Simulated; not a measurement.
# C₂H₇GeNO: a spread of methods and bases, part 2 of 2

Gaussian basis; the settings change from run to run.

**6. B3LYP5/ANO-RCC-VTZP**

Set apart from the defaults: atoms shaken by 0.08 Å, a point charge of 1.00 e beside it.

The input, in.yaml:

```yaml
crystal:
  periodic: [false, false, false]
  atoms:
    - {symbol: C, position_ang: [-0.786205, 1.078404, 1.643583]}
    - {symbol: N, position_ang: [-0.960987, 0.390265, 0.666643]}
    - {symbol: C, position_ang: [0.037175, 0.474422, -0.600956]}
    - {symbol: O, position_ang: [-0.671306, 0.645900, -1.842798]}
    - {symbol: Ge, position_ang: [0.985070, -1.382593, -0.582927]}
    - {symbol: H, position_ang: [0.276126, 1.509795, 1.630389]}
    - {symbol: H, position_ang: [-1.418121, 0.978621, 2.587638]}
    - {symbol: H, position_ang: [0.792692, 1.385783, -0.407598]}
    - {symbol: H, position_ang: [-1.481022, 0.223466, -1.654406]}
    - {symbol: H, position_ang: [-0.198875, -2.328243, -0.696874]}
    - {symbol: H, position_ang: [1.516671, -1.591781, 0.939861]}
    - {symbol: H, position_ang: [1.941714, -1.413464, -1.566353]}
basis:
  gaussian: {orbitals: ANO-RCC-VTZP, point_charges: [{charge: 1.00, position_ang: [6.132, -0.084, 0.703]}]}
hamiltonian: {xc: {name: B3LYP5}}
```

Run with:

```sh
$ dft run in.yaml --threads 4 --pin off --events-out ev --progress --plain --max-ram 10444MiB
```

The program printed, cut to the lines that bear on the results:

```text
Functional definition: B3LYP5
  name "B3LYP5"
  cite "Stephens, Devlin, Chabalowski & Frisch, J. Phys. Chem. 98, 11623 (1994) doi:10.1021/j100096a001"
  cite "Becke, Phys. Rev. A 38, 3098 (1988) doi:10.1103/PhysRevA.38.3098"
  cite "Lee, Yang & Parr, Phys. Rev. B 37, 785 (1988) doi:10.1103/PhysRevB.37.785"
  cite "Vosko, Wilk & Nusair, Can. J. Phys. 58, 1200 (1980) doi:10.1139/p80-159"
[...]
1808 factors; their error is unknown
[...]
mean field -62834.59334729 eV, -2309.1287146959 hartree, gradient 5.9e-5 eV, S^2 0.000000; 0 other end points of the search recorded, 0 dependent functions left out
reference -62834.59370500 eV, -2309.1287278413 hartree; 33, 33 occupied and 228, 228 virtual orbitals, 1808 factors
Total energy: -62834.59370500 eV, -2309.1287278413 hartree
Relativity: scalar
```

Wall time 5.5 s (4 threads of Intel Xeon Platinum 8488C, shared host); peak memory 0.78 GiB.

**7. B3LYP/6-31G***

This run has D4 dispersion.

The input, in.yaml:

```yaml
crystal:
  periodic: [false, false, false]
  atoms:
    - {symbol: C, position_ang: [-0.663233, 1.051555, 1.618396]}
    - {symbol: N, position_ang: [-0.972703, 0.515074, 0.521053]}
    - {symbol: C, position_ang: [-0.008091, 0.453229, -0.532447]}
    - {symbol: O, position_ang: [-0.628830, 0.647771, -1.778277]}
    - {symbol: Ge, position_ang: [0.873953, -1.342140, -0.469507]}
    - {symbol: H, position_ang: [0.314158, 1.512511, 1.810704]}
    - {symbol: H, position_ang: [-1.391180, 1.064040, 2.427604]}
    - {symbol: H, position_ang: [0.765882, 1.228491, -0.450552]}
    - {symbol: H, position_ang: [-1.480257, 0.198588, -1.733684]}
    - {symbol: H, position_ang: [-0.204534, -2.413802, -0.695153]}
    - {symbol: H, position_ang: [1.544015, -1.553903, 0.901215]}
    - {symbol: H, position_ang: [1.927823, -1.416615, -1.585352]}
basis:
  gaussian: {orbitals: "6-31G*"}
hamiltonian: {xc: {name: B3LYP}, dispersion: d4}
```

Same command.

The program printed, cut to the lines that bear on the results:

```text
Functional definition: B3LYP
  name "B3LYP"
  cite "Stephens, Devlin, Chabalowski & Frisch, J. Phys. Chem. 98, 11623 (1994) doi:10.1021/j100096a001"
  cite "Becke, Phys. Rev. A 38, 3098 (1988) doi:10.1103/PhysRevA.38.3098"
  cite "Lee, Yang & Parr, Phys. Rev. B 37, 785 (1988) doi:10.1103/PhysRevB.37.785"
  cite "Vosko, Wilk & Nusair, Can. J. Phys. 58, 1200 (1980) doi:10.1139/p80-159"
[...]
1088 factors; integrals over basis functions are off by at most 8.7e-4 eV
[...]
mean field -62235.39499775 eV, -2287.1085815015 hartree, gradient 3.4e-5 eV, S^2 0.000000; 0 other end points of the search recorded, 0 dependent functions left out
reference -62235.39524573 eV, -2287.1085906145 hartree; 33, 33 occupied and 76, 76 virtual orbitals, 1088 factors
Total energy: -62235.79215704 eV, -2287.1231768361 hartree
```

Run time: 1.2 s. Hardware: 4 threads of Intel Xeon Platinum 8488C, shared host.

**8. PBE0/def2-TZVPP**

Options: high accuracy.

Edit in.yaml of step 7 so:

```diff
@@ -16,3 +16,5 @@
 basis:
-  gaussian: {orbitals: "6-31G*"}
-hamiltonian: {xc: {name: B3LYP}, dispersion: d4}
+  gaussian: {orbitals: def2-TZVPP}
+hamiltonian: {xc: {name: PBE0}}
+accuracy: high
+output: {forces: true}
```

Launched as before.

The program printed, cut to the lines that bear on the results:

```text
Functional definition: PBE0
  name "PBE0"
  cite "Adamo & Barone, J. Chem. Phys. 110, 6158 (1999) doi:10.1063/1.478522"
  cite "Perdew, Burke & Ernzerhof, Phys. Rev. Lett. 77, 3865 (1996) doi:10.1103/PhysRevLett.77.3865"
  parent pbe
[...]
4794 factors; integrals over basis functions are off by at most 4.2e-8 eV
[...]
mean field -62230.63448797 eV, -2286.9336359939 hartree, gradient 4.9e-8 eV, S^2 0.000000; 0 other end points of the search recorded, 0 dependent functions left out
[...]
reference -62230.63449118 eV, -2286.9336361116 hartree; 33, 33 occupied and 237, 237 virtual orbitals, 4794 factors
Total energy: -62230.63449118 eV, -2286.9336361116 hartree
Atom 0 at    -0.663233     1.051555     1.618396 Å, force    -0.003293     0.018804     0.038044 eV/Å
Atom 1 at    -0.972703     0.515074     0.521053 Å, force    -0.002279     0.004513     0.003472 eV/Å
Atom 2 at    -0.008091     0.453229    -0.532447 Å, force     0.024733     0.020277     0.000843 eV/Å
Atom 3 at    -0.628830     0.647771    -1.778277 Å, force    -0.099539    -0.053850    -0.002705 eV/Å
Atom 4 at     0.873953    -1.342140    -0.469507 Å, force     0.006926    -0.017341    -0.008459 eV/Å
Atom 5 at     0.314158     1.512511     1.810704 Å, force    -0.020223    -0.008806    -0.004595 eV/Å
Atom 6 at    -1.391180     1.064040     2.427604 Å, force     0.016302     0.001116    -0.015591 eV/Å
Atom 7 at     0.765882     1.228491    -0.450552 Å, force    -0.018567    -0.015629     0.001397 eV/Å
Atom 8 at    -1.480257     0.198588    -1.733684 Å, force     0.089243     0.055689    -0.013269 eV/Å
Atom 9 at    -0.204534    -2.413802    -0.695153 Å, force     0.010475    -0.000028     0.001967 eV/Å
Atom 10 at     1.544015    -1.553903     0.901215 Å, force    -0.001062    -0.002259    -0.006837 eV/Å
Atom 11 at     1.927823    -1.416615    -1.585352 Å, force    -0.002716    -0.002486     0.005732 eV/Å
Dipole moment:     0.075525     0.043846     0.344893 e Å
```

Wall time 19 s (4 threads of Intel Xeon Platinum 8488C, shared host); peak memory 2.3 GiB.

Largest force 0.113 eV/Å, dipole 1.71 D.

**9. wB97M-V/x2c-TZVPPall**

Edit in.yaml of step 8 so:

```diff
@@ -16,5 +16,4 @@
 basis:
-  gaussian: {orbitals: def2-TZVPP}
-hamiltonian: {xc: {name: PBE0}}
-accuracy: high
+  gaussian: {orbitals: x2c-TZVPPall}
+hamiltonian: {xc: {name: wB97M-V}}
 output: {forces: true}
```

Launched as before.

The program printed, cut to the lines that bear on the results:

```text
Functional definition: wB97M-V
  name "wB97M-V"
  cite "Mardirossian & Head-Gordon, J. Chem. Phys. 144, 214110 (2016) doi:10.1063/1.4952647"
  cite "Becke, J. Chem. Phys. 107, 8554 (1997) doi:10.1063/1.475007"
  cite "Vydrov & Van Voorhis, J. Chem. Phys. 133, 244103 (2010) doi:10.1063/1.3521275"
  # Of w^i u^j: cxij and so on, Table III.
[...]
  gx(w, u) = 1 - cx + cx01*u + cx10*w
  gss(w, u) = css00 + css04*u^4 + css10*w + css20*w^2 + css43*w^4*u^3
  gos(w, u) = cos00 + cos10*w + (cos20 + cos21*u)*w^2 + (cos60 + cos61*u)*w^6
[...]
      + integral(e_c_pw_mod_opposite_spin*gos(b97_w_opposite, b97_u_opposite)) + vv10(b, c)
1487 factors; their error is unknown
349 factors; integrals over basis functions are off by at most 7.8e-6 eV
[...]
Atom 2 at    -0.008091     0.453229    -0.532447 Å, force     0.509436    -0.131964     0.048003 eV/Å
Atom 3 at    -0.628830     0.647771    -1.778277 Å, force    -0.154815    -0.015028    -0.174597 eV/Å
Atom 4 at     0.873953    -1.342140    -0.469507 Å, force     0.001453    -0.015432    -0.030349 eV/Å
Atom 5 at     0.314158     1.512511     1.810704 Å, force    -0.079069    -0.050210    -0.050292 eV/Å
Atom 6 at    -1.391180     1.064040     2.427604 Å, force     0.068776    -0.000216    -0.086139 eV/Å
Atom 7 at     0.765882     1.228491    -0.450552 Å, force    -0.083854    -0.053373     0.006279 eV/Å
Atom 8 at    -1.480257     0.198588    -1.733684 Å, force     0.039105     0.025509    -0.015419 eV/Å
Atom 9 at    -0.204534    -2.413802    -0.695153 Å, force     0.146555     0.148840     0.032422 eV/Å
Atom 10 at     1.544015    -1.553903     0.901215 Å, force    -0.098139     0.037944    -0.183013 eV/Å
Atom 11 at     1.927823    -1.416615    -1.585352 Å, force    -0.149353     0.008631     0.160087 eV/Å
Dipole moment:     0.079318     0.049314     0.360545 e Å
```

Wall time 8.5 s (4 threads of Intel Xeon Platinum 8488C, shared host); peak memory 1.1 GiB.

Largest force 0.528 eV/Å, dipole 1.79 D.

**10. RPBE/def2-SVPD**

This run has D3(BJ) with three-body dispersion.

Edit in.yaml of step 9 so:

```diff
@@ -16,4 +16,4 @@
 basis:
-  gaussian: {orbitals: x2c-TZVPPall}
-hamiltonian: {xc: {name: wB97M-V}}
+  gaussian: {orbitals: def2-SVPD}
+hamiltonian: {xc: {name: RPBE}, dispersion: d3bjatm}
 output: {forces: true}
```

Same command.

The program printed, cut to the lines that bear on the results:

```text
Functional definition: RPBE
  name "RPBE"
  cite "Hammer, Hansen & Nørskov, Phys. Rev. B 59, 7413 (1999) doi:10.1103/PhysRevB.59.7413"
  cite "Perdew, Burke & Ernzerhof, Phys. Rev. Lett. 77, 3865 (1996) doi:10.1103/PhysRevLett.77.3865"
[...]
1555 factors; their error is unknown
[...]
mean field -62228.52548265 eV, -2286.8561314779 hartree, gradient 6.0e-5 eV, S^2 0.000000; 0 other end points of the search recorded, 0 dependent functions left out
[...]
reference -62228.52553252 eV, -2286.8561333104 hartree; 33, 33 occupied and 144, 144 virtual orbitals, 1555 factors
Total energy: -62229.83488928 eV, -2286.9042512841 hartree
Atom 0 at    -0.663233     1.051555     1.618396 Å, force     0.115784     0.361854     0.855383 eV/Å
Atom 1 at    -0.972703     0.515074     0.521053 Å, force    -0.453168    -0.646815    -0.933829 eV/Å
Atom 2 at    -0.008091     0.453229    -0.532447 Å, force    -0.002973    -0.144535     0.091501 eV/Å
Atom 3 at    -0.628830     0.647771    -1.778277 Å, force     0.246412     0.312664    -0.657491 eV/Å
Atom 4 at     0.873953    -1.342140    -0.469507 Å, force    -0.017397    -0.001027     0.047341 eV/Å
Atom 5 at     0.314158     1.512511     1.810704 Å, force     0.498121     0.221874     0.109609 eV/Å
Atom 6 at    -1.391180     1.064040     2.427604 Å, force    -0.344672     0.028198     0.427063 eV/Å
Atom 7 at     0.765882     1.228491    -0.450552 Å, force     0.376220     0.298238     0.039803 eV/Å
Atom 8 at    -1.480257     0.198588    -1.733684 Å, force    -0.509458    -0.262288     0.009312 eV/Å
Atom 9 at    -0.204534    -2.413802    -0.695153 Å, force    -0.158245    -0.143565    -0.033266 eV/Å
Atom 10 at     1.544015    -1.553903     0.901215 Å, force     0.099786    -0.027946     0.209211 eV/Å
Atom 11 at     1.927823    -1.416615    -1.585352 Å, force     0.149592     0.003348    -0.164637 eV/Å
Dipole moment:     0.075399     0.038902     0.335689 e Å
```

Wall time 1.4 s (4 threads of Intel Xeon Platinum 8488C, shared host).

Largest force 1.223 eV/Å, dipole 1.66 D.

**11. All runs side by side**

```
               level  charge  multiplicity              geometry  functions  energy (eV)   time
    B97M-V/def2-TZVP       0             1                shaken        214   -62232.499  5.5 s
   LC-wPBE/def2-TZVP       0             1                shaken        214   -62232.735  1.8 s
   wB97X-V/def2-SVPD       0             1               relaxed        177   -62223.975   26 s
   wPBEh/def2-mTZVPP       0             1               relaxed        157   -62230.600  2.5 s
 B3LYP5/ANO-RCC-VTZP       0             1  shaken, point charge        261   -62834.594  5.5 s
        B3LYP/6-31G*       0             1               relaxed        109   -62235.792  1.2 s
     PBE0/def2-TZVPP       0             1               relaxed        270   -62230.634   19 s
wB97M-V/x2c-TZVPPall       0             1               relaxed        270   -62833.513  8.5 s
      RPBE/def2-SVPD       0             1               relaxed        177   -62229.835  1.4 s
```

**12. Summary of results**

What follows sums up all 2 parts.

| quantity | value |
| --- | --- |
| runs | 9 |
| quickest | B3LYP/6-31G*, 1.2 s |
| slowest | wB97X-V/def2-SVPD, 26 s |
| spread of total energies, same state and geometry | 609.5 eV |
| dipole, same state and geometry | 1.66 to 1.98 D |

**Reading.** wB97X-V/def2-SVPD took 22 times as long as B3LYP/6-31G*. The jobs differ in tasks and options as well as level. Total energies at one charge and spin differ by 610 eV between levels, so only differences within one level mean anything. Some of these runs are scalar-relativistic and others not, which shifts the totals of all-electron atoms past neon by several eV an atom and more; core potentials, where a basis has them, take the core out of the total altogether. At the PBE0-D4/def2-TZVP geometry and in the same state, the sound runs without point charges leave forces up to 1.22 eV/Å (RPBE/def2-SVPD), against 5.5 eV/Å where the atoms were moved. At that geometry and state the dipole changes by 19 % between the lowest and highest value.
